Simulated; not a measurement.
# SrCoO3 (Pm-3m): from the first guess to the electronic structure

Aim: bring SrCoO3 (Pm-3m) to zero pressure, then compute its bands, density of states and charges.

Method: DFT PBE, scalar-relativistic, plane waves, PAW.

**Measured values to compare with.**

From “Control of Oxygen Vacancy Ordering in Brownmillerite Thin Films via Ionic Liquid Gating”, 2022, pmc:9047007, for a bulk crystal of SrCoO3: lattice constant a 3.836 Å.

The results are compared with them further down.

### 1 Starting point

It takes space group Pm-3m (No. 221, cubic). The conventional cell has a = 3.829 Å, b = 3.829 Å, c = 3.829 Å, α = 90.00°, β = 90.00°, γ = 90.00°. Around Sr (site symmetry m-3m) lie 12 O at 2.71 Å. Around Co (site symmetry m-3m) lie 6 O at 1.91 Å. O (site symmetry 4/mmm) is surrounded by 2 Co at 1.91 Å and 4 Sr at 2.71 Å.

Coordinates:

```cif
data_structure
_symmetry_space_group_name_H-M 'P 1'
_symmetry_Int_Tables_number 1
_cell_length_a 3.8289
_cell_length_b 3.8289
_cell_length_c 3.8289
_cell_angle_alpha 90.000
_cell_angle_beta 90.000
_cell_angle_gamma 90.000
_cell_volume 56.13
loop_
_atom_site_label
_atom_site_type_symbol
_atom_site_fract_x
_atom_site_fract_y
_atom_site_fract_z
_atom_site_occupancy
Sr1 Sr 0.00000 0.00000 0.00000 1
Co1 Co 0.50000 0.50000 0.50000 1
O1 O 0.50000 0.50000 0.00000 1
O2 O 0.00000 0.50000 0.50000 1
O3 O 0.50000 0.00000 0.50000 1
```

The moments start at Co 5.00 μB.

### 2 The first run

Input file input.yaml:

```yaml
crystal:
  lattice:
    - [3.8289, 0.0, 0.0]
    - [0.0, 3.8289, 0.0]
    - [0.0, 0.0, 3.8289]
  atoms:
    - { symbol: Sr, position: [0.0, 0.0, 0.0] }
    - { symbol: Co, position: [0.5, 0.5, 0.5], spin: 5.0 }
    - { symbol: O, position: [0.5, 0.5, 0.0] }
    - { symbol: O, position: [0.0, 0.5, 0.5] }
    - { symbol: O, position: [0.5, 0.0, 0.5] }
basis:
  ecutwfc: 420
  ecutrho_ratio: 4
kpoints:
  mp_grid: { grid: [8, 8, 8] }
hamiltonian:
  xc: pbe
scf:
  occupations: { method: gaussian, width: 0.05 }
output:
  forces: true
  stress: true
  eigenvalues: true
  populations: true
magnetization:
  spin_polarized: true
```

The run is started by

```console
dft run input.yaml --threads 2 --pin off --max-ram 5120MiB --backend cpu --events-out ev --progress --plain --runs-dir out
```

The log of the run, cut to the lines that bear on the results:

```text
Warning: where an SCF of this run starts from atoms to list the orders of its open shells, Co (site 1, from 0) starts with 3.00 μB on its 3d shell, in the place of the 5.00 μB that the deck gives it: its open shells can hold no more by Hund's first rule. To start from spheres of the given [...]
Warning: RAYON_NUM_THREADS=2 ignored (pool sized by the plan → 2); use --threads N
[...]
Pseudopotentials: kind: paw
Pseudopotential: Sr, paw, valence charge 10, recommended cutoff 420 eV (normal), Sr.paw
Pseudopotential: Co, paw, valence charge 17, recommended cutoff 420 eV (normal), Co.paw
Pseudopotential: O, paw, valence charge 6, recommended cutoff 420 eV (normal), O.paw
Functional definition: PBE
[...]
Crystal: 5 atoms, lattice volume = 56.133 Å³
Basis set: ecut = 420 eV, 1045 PW (Γ), exchange–correlation on 54×54×54 points (8 copies of the dense FFT grid, shifted against one another)
Bands: 30, of which v1, the nominal top of the filled ones, is band 23 counted from 1 (22 counted from 0)
Symmetry: 48 space group operations
Space group: Pm-3m (ITA 221), of the structure as read, at distance tolerance 3.8e-5 Å
Magnetic group: BNS 221.92 (UNI 1594), of the structure as read, at distance tolerance 3.8e-5 Å
k-points: 35 of 512
[...]
Starting moments: Σ|m| = 5 μB on 1 of 5 sites
[...]
SCF iter   1: F=—  HF=-10374.155209 eV  |F-HF|=—  |Δ(HF+E_count)|=         —  Δρ=4.42e-2 (↑4.42e-2 ↓4.18e-2)  dr2=2.04e0  dr2_m=3.84e-1  M=2.658 μB ∫|m|=2.693 μB  β_m=0.30  ethr=3.10e-3  ⟨swp⟩=7.1  Hψ=10157  notcnv=0
[...]
spin=Collinear: Kerker preconditioning applied to the charge; magnetization (m = ρ↑ − ρ↓) channel mixes plain (no charge-response kernel on spin).
[...]
SCF iter  13: F=-10373.759260 eV  HF=-10373.759260 eV  |F-HF|=7.04e-9  |Δ(HF+E_count)|=   4.12e-9  Δρ=3.19e-6 (↑9.62e-7 ↓3.19e-6)  dr2=8.12e-9  dr2_m=6.67e-10  M=2.641 μB ∫|m|=2.679 μB  ethr=7.52e-11  ⟨swp⟩=9.7  Hψ=8881  notcnv=0
[...]
SCF converged after 13 iterations
Magnetization: 2.6413 μB (23.8207 up, 21.1793 down)
Absolute magnetization: 2.6794 μB (∫|ρ↑−ρ↓|, with the PAW one-centre terms)
Spin contamination: 0.0343 ħ² per cell (⟨S²⟩ above its minimum at these occupations)
Per-site moments (μB) at R_I (Å): [(0.009683257982454514, 1.1168194762251336), (1.8859861395095041, 0.789710625), (0.1818005586429129, 0.789710625), (0.18180055864291284, 0.789710625), (0.18180055864291333, 0.789710625)]
Free energy (F): -10373.759260 eV
[...]
E sigma→0 (E₀):  -10373.758528 eV
Entropy (-TS):   -0.001463 eV (-0.293 meV/atom)
Fermi energy:    10.611131 eV
[...]
--- Forces (eV/Å), atoms counted from 1 ---
  atom   1  Sr    -0.00000000     0.00000000    -0.00000000
  atom   2  Co     0.00000000    -0.00000000     0.00000000
  atom   3  O      0.00000000     0.00000000     0.00000000
  atom   4  O      0.00000000     0.00000000    -0.00000000
  atom   5  O     -0.00000000    -0.00000000    -0.00000000
[...]
--- Stress (GPa, compression-positive) ---
        0.307711       0.000000       0.000000
        0.000000       0.307711       0.000000
        0.000000       0.000000       0.307711
  P = ⅓ Tr σ = 0.3077 GPa (3.077 kbar)
--- Band table (eV; the first three rows and the last of 70) ---
[...]
--- Löwdin populations: 5 sites ---
  site symbol       q [e]    m [muB]
     0     Sr      8.2895     0.0095
     1     Co     15.6991     1.8569
     2      O      6.8864     0.2549
     3      O      6.8864     0.2549
     4      O      6.8864     0.2549
  spilling = 0.007825 (of n_electrons = 45.000000)
```

It took 13 s on 2 threads of Intel Xeon at 2.50GHz (Skylake/Cascade Lake), shared host; peak memory 0.44 GiB.

Read off: volume 11.227 Å³/atom, pressure 0.31 GPa, metallic, moments in the atoms' spheres Co 1.89; O 0.18 μB.

### 3 Volume 11.272 Å³/atom

input.yaml, as its differences from that of step 2:

```diff
@@ -2,8 +2,8 @@
   lattice:
-    - [3.8289, 0.0, 0.0]
-    - [0.0, 3.8289, 0.0]
-    - [0.0, 0.0, 3.8289]
+    - [3.8339984082, 0.0, 0.0]
+    - [0.0, 3.8339984082, 0.0]
+    - [0.0, 0.0, 3.8339984082]
   atoms:
     - { symbol: Sr, position: [0.0, 0.0, 0.0] }
-    - { symbol: Co, position: [0.5, 0.5, 0.5], spin: 5.0 }
+    - { symbol: Co, position: [0.5, 0.5, 0.5], spin: 2.07 }
     - { symbol: O, position: [0.5, 0.5, 0.0] }
```

The run is started by

```console
dft run input.yaml --threads 2 --pin off --max-ram 5120MiB --backend cpu --events-out ev --progress --plain --runs-dir out
```

The log of the run:

```text
Warning: RAYON_NUM_THREADS=2 ignored (pool sized by the plan → 2); use --threads N
Engine: dft, x86_64-unknown-linux-gnu
[... 5 set-up lines as earlier in the session ...]
  parameter kappa = 0.804
  parameter beta = 0.06672455060314922
  exchange = pbe_x(kappa = kappa, mu = beta*pi^2/3)
  correlation = pbe_c(beta = beta)
Crystal: 5 atoms, lattice volume = 56.358 Å³
Basis set: ecut = 420 eV, 1141 PW (Γ), exchange–correlation on 54×54×54 points (8 copies of the dense FFT grid, shifted against one another)
Bands: 29, of which v1, the nominal top of the filled ones, is band 23 counted from 1 (22 counted from 0)
[... 2 set-up lines as earlier in the session ...]
Magnetic group: BNS 221.92 (UNI 1594), of the structure as read, at distance tolerance 3.8e-5 Å
k-points: 35 of 512
Non-local potential: Sr, projectors of the file, l = 0: 3, l = 1: 2, l = 2: 2
Non-local potential: Co, projectors of the file, l = 0: 3, l = 1: 2, l = 2: 3, l = 3: 1
Non-local potential: O, projectors of the file, l = 0: 2, l = 1: 2, l = 2: 1
PAW form: soft (Blöchl's): semilocal exchange-correlation on the pseudo side does not see the compensation charge
PAW one-centre angular grid: Sr, 110 points (default); XC on 64 Gauss nodes
PAW one-centre angular grid: Co, 590 points (default); XC on 64 Gauss nodes
PAW one-centre angular grid: O, 110 points (default); XC on 64 Gauss nodes
Initial density: superposition of atomic densities (chi_scale 0.1, normalization cell, long waves kept (reshape's long-wave potential 0.00 eV rms))
Starting moments: Σ|m| = 2.07 μB on 1 of 5 sites
Initial wavefunctions: pseudopotential atomic-orbital guess
Functional: x = pbe(κ = 0.804, μ = 0.2195149727645171), c = pbe(β = 0.06672455060314922)
SCF iter   1: F=—  HF=-10374.073638 eV  |F-HF|=—  |Δ(HF+E_count)|=         —  Δρ=4.71e-2 (↑4.43e-2 ↓4.71e-2)  dr2=2.06e0  dr2_m=5.01e-1  M=2.641 μB ∫|m|=2.660 μB  β_m=0.30  ethr=3.10e-3  ⟨swp⟩=7.4  Hψ=9924  notcnv=0
Mixer restart at iter 1: flushing history
preconditioner: auto → Kerker (q_TF=auto, 2.628 Å⁻¹)  [metal: Δε(μ)=0.030 eV  Ē_g=12.437 eV  σ=0.050 eV  W_gap=0.31  n_scr=18 (ndim 8)  ℏωp=29.3 eV  f_vac=0.000  D(μ)=1.26/eV (n_scr^D=6)]
spin=Collinear: Kerker preconditioning applied to the charge; magnetization (m = ρ↑ − ρ↓) channel mixes plain (no charge-response kernel on spin).
SCF iter   2: F=—  HF=-10373.889489 eV  |F-HF|=—  |Δ(HF+E_count)|=   1.84e-1  Δρ=3.31e-2 (↑3.07e-2 ↓3.31e-2)  dr2=1.19e0  dr2_m=2.40e-1  M=2.641 μB ∫|m|=2.661 μB  β_m=0.65  ethr=3.10e-3  ⟨swp⟩=2.1  Hψ=2927  notcnv=0  defer=111
SCF iter   3: F=—  HF=-10373.730473 eV  |F-HF|=—  |Δ(HF+E_count)|=   1.59e-1  Δρ=1.57e-2 (↑5.95e-3 ↓1.57e-2)  dr2=1.82e-1  dr2_m=2.47e-2  M=2.642 μB ∫|m|=2.675 μB  β_m=0.67  ethr=2.65e-3  ⟨swp⟩=2.9  Hψ=3804  notcnv=0  defer=111
SCF iter   4: F=—  HF=-10373.762329 eV  |F-HF|=—  |Δ(HF+E_count)|=         —  Δρ=7.21e-3 (↑7.21e-3 ↓4.65e-3)  dr2=3.74e-2  dr2_m=1.11e-2  M=2.645 μB ∫|m|=2.680 μB  β_m=0.67  ethr=4.05e-4  ⟨swp⟩=2.3  Hψ=3759  notcnv=0  defer=112
Mixer restart at iter 4: flushing history
SCF iter   5: F=—  HF=-10373.758460 eV  |F-HF|=—  |Δ(HF+E_count)|=   3.87e-3  Δρ=6.92e-3 (↑2.50e-3 ↓6.92e-3)  dr2=3.06e-2  dr2_m=5.98e-3  M=2.643 μB ∫|m|=2.678 μB  β_m=0.83  ethr=8.31e-5  ⟨swp⟩=2.2  Hψ=3584  notcnv=0  defer=111
SCF iter   6: F=—  HF=-10373.760583 eV  |F-HF|=—  |Δ(HF+E_count)|=   2.12e-3  Δρ=3.65e-3 (↑3.65e-3 ↓1.92e-3)  dr2=9.35e-3  dr2_m=6.05e-4  M=2.642 μB ∫|m|=2.679 μB  β_m=0.84  ethr=6.81e-5  ⟨swp⟩=2.0  Hψ=3966  notcnv=0  defer=111
SCF iter   7: F=—  HF=-10373.758449 eV  |F-HF|=—  |Δ(HF+E_count)|=   2.13e-3  Δρ=1.43e-3 (↑3.50e-4 ↓1.43e-3)  dr2=9.53e-4  dr2_m=1.95e-4  M=2.642 μB ∫|m|=2.680 μB  β_m=0.92  ethr=2.08e-5  ⟨swp⟩=2.0  Hψ=3595  notcnv=0  defer=110
SCF iter   8: F=—  HF=-10373.759027 eV  |F-HF|=—  |Δ(HF+E_count)|=   5.78e-4  Δρ=8.49e-4 (↑3.66e-4 ↓8.49e-4)  dr2=6.27e-4  dr2_m=3.45e-5  M=2.642 μB ∫|m|=2.680 μB  β_m=0.96  ethr=2.12e-6  ⟨swp⟩=2.1  Hψ=2997  notcnv=0  defer=110
SCF iter   9: F=—  HF=-10373.758989 eV  |F-HF|=—  |Δ(HF+E_count)|=   3.84e-5  Δρ=1.56e-4 (↑1.12e-4 ↓1.56e-4)  dr2=2.00e-5  dr2_m=5.84e-7  M=2.642 μB ∫|m|=2.680 μB  β_m=0.91  ethr=1.39e-6  ⟨swp⟩=2.2  Hψ=2980  notcnv=0  defer=110
SCF iter  10: F=—  HF=-10373.759199 eV  |F-HF|=—  |Δ(HF+E_count)|=   2.10e-4  Δρ=2.73e-5 (↑2.73e-5 ↓2.41e-5)  dr2=8.73e-7  dr2_m=1.94e-8  M=2.642 μB ∫|m|=2.680 μB  β_m=0.96  ethr=4.45e-8  ⟨swp⟩=2.0  Hψ=3263  notcnv=0  defer=110
SCF iter  11: F=—  HF=-10373.759199 eV  |F-HF|=—  |Δ(HF+E_count)|=   3.46e-7  Δρ=3.79e-6 (↑2.83e-6 ↓3.79e-6)  dr2=1.56e-8  dr2_m=1.02e-9  M=2.642 μB ∫|m|=2.680 μB  β_m=0.98  ethr=1.94e-9  ⟨swp⟩=2.0  Hψ=3220  notcnv=0  defer=110
SCF iter  12: F=-10373.759199 eV  HF=-10373.759199 eV  |F-HF|=2.62e-9  |Δ(HF+E_count)|=   1.29e-8  Δρ=2.09e-6 (↑1.59e-6 ↓2.09e-6)  dr2=5.42e-9  dr2_m=1.31e-10  M=2.642 μB ∫|m|=2.680 μB  ethr=3.46e-11  ⟨swp⟩=8.4  Hψ=8730  notcnv=0
SCF 1 converged in 12 iterations: F = -10373.759199 eV  dr2 = 5.42e-9
SCF converged after 12 iterations
Magnetization: 2.6420 μB (23.8210 up, 21.1790 down)
Absolute magnetization: 2.6805 μB (∫|ρ↑−ρ↓|, with the PAW one-centre terms)
Spin contamination: 0.0347 ħ² per cell (⟨S²⟩ above its minimum at these occupations)
Per-site moments (μB) at R_I (Å): [(0.00957408382236482, 1.1183065878173677), (1.8879138399984932, 0.79076217169125), (0.18168870656475167, 0.79076217169125), (0.18168870656475228, 0.79076217169125), (0.1816887065647517, 0.79076217169125)]
Free energy (F): -10373.759199 eV
Harris-Foulkes:  -10373.759199 eV  (|F-HF|=2.62e-9)
Internal energy: -10373.757691 eV  (E = F + TS)
E sigma→0 (E₀):  -10373.758445 eV
Entropy (-TS):   -0.001508 eV (-0.302 meV/atom)
Fermi energy:    10.547249 eV
--- Per-component energies (eV) ---
  E_band       = -403.739991
  E_kinetic    = 1216.805526
  E_local      = -5365.567277  (includes V_loc(G=0)·N_el)
  E_nonlocal   = 793.906472
  E_hartree    = 2109.778264
  E_xc         = -553.643691
  E_vxc        = -649.705153  (∫ρ·V_xc dr)
  E_paw        = -4674.597750  (= ΣΔE_a)
  E_vpaw       = -618.749240  (= ΣTr[D̂ρ^β])
  E_aug_tail   = 0.007295  (compensation charges beyond the density's cutoff)
  E_ewald      = -3900.446529
  E_smearing   = -0.001508  (= −TS)
  E_closure    = -0.000000  (closes the sum)
  Σ components = -10373.759199   (vs F -10373.759199, Δ=0.00e0)
--- Forces (eV/Å), atoms counted from 1 ---
  atom   1  Sr    -0.00000000     0.00000000    -0.00000000
  atom   2  Co     0.00000000     0.00000000    -0.00000000
  atom   3  O     -0.00000000     0.00000000     0.00000000
  atom   4  O      0.00000000    -0.00000000     0.00000000
  atom   5  O      0.00000000    -0.00000000     0.00000000
  max |Σ_I F_I| component: 1.83e-29 eV/Å
--- Stress (GPa, compression-positive) ---
       -0.317088      -0.000000       0.000000
       -0.000000      -0.317088       0.000000
        0.000000       0.000000      -0.317088
  P = ⅓ Tr σ = -0.3171 GPa (-3.171 kbar)
--- Band table (eV; the first three rows and the last of 70) ---
  k-point 0 ↑: bands = ["-87.1029", "-50.2964", "-50.2964", "-50.2964", "-22.1909", "-8.0984", "-6.5422", "-6.5422", "-4.2017", "-4.2017", "-4.2017", "6.0687", "6.0687", "6.0687", "7.1162", "7.1162", "7.1162", "8.1927", "8.1927", "8.7452", "8.7452", "8.7452", "9.4849", "9.4849", "9.4849", "15.8884", "15.8884", "16.8464", "18.5522"]
  k-point 1 ↑: bands = ["-87.1029", "-50.2965", "-50.2964", "-50.2964", "-22.1863", "-8.0885", "-6.6093", "-6.5360", "-4.1910", "-4.1910", "-4.1047", "5.6662", "6.0563", "6.0563", "6.9835", "6.9835", "7.1194", "8.1622", "8.1924", "8.6140", "8.8249", "8.8249", "9.4876", "9.4876", "9.7021", "16.1554", "16.1636", "17.2148", "18.5797"]
  k-point 2 ↑: bands = ["-87.1029", "-50.2968", "-50.2964", "-50.2964", "-22.1752", "-8.0795", "-6.7267", "-6.5208", "-4.1649", "-4.1649", "-3.8999", "4.9380", "6.0376", "6.0376", "6.6922", "6.6922", "7.1272", "7.8832", "8.1887", "8.3257", "8.9368", "8.9368", "9.5397", "9.5397", "10.2144", "16.8263", "16.8612", "18.1983", "18.6489"]
  k-point 34 ↓: bands = ["-84.6769", "-47.9336", "-47.9336", "-47.9336", "-22.0999", "-6.4422", "-6.4422", "-6.4422", "-4.4934", "-4.4934", "-4.4934", "3.6949", "5.3775", "5.3775", "6.2917", "6.2917", "6.2917", "10.3461", "10.3461", "10.3461", "11.0972", "11.0972", "11.0972", "14.3094", "14.3094", "17.5560", "17.5560", "17.5560", "20.4558"]
--- Löwdin populations: 5 sites ---
  site symbol       q [e]    m [muB]
     0     Sr      8.2899     0.0094
     1     Co     15.6992     1.8590
     2      O      6.8864     0.2545
     3      O      6.8864     0.2545
     4      O      6.8864     0.2545
  spilling = 0.007817 (of n_electrons = 45.000000)
```

Run time: 12 s. Hardware: 2 threads of Intel Xeon at 2.50GHz (Skylake/Cascade Lake), shared host; peak memory 0.44 GiB.

Read off: volume 11.272 Å³/atom, pressure -0.32 GPa, metallic, moments in the atoms' spheres Co 1.89; O 0.18 μB.

(Part 1 of 2 ends here.)
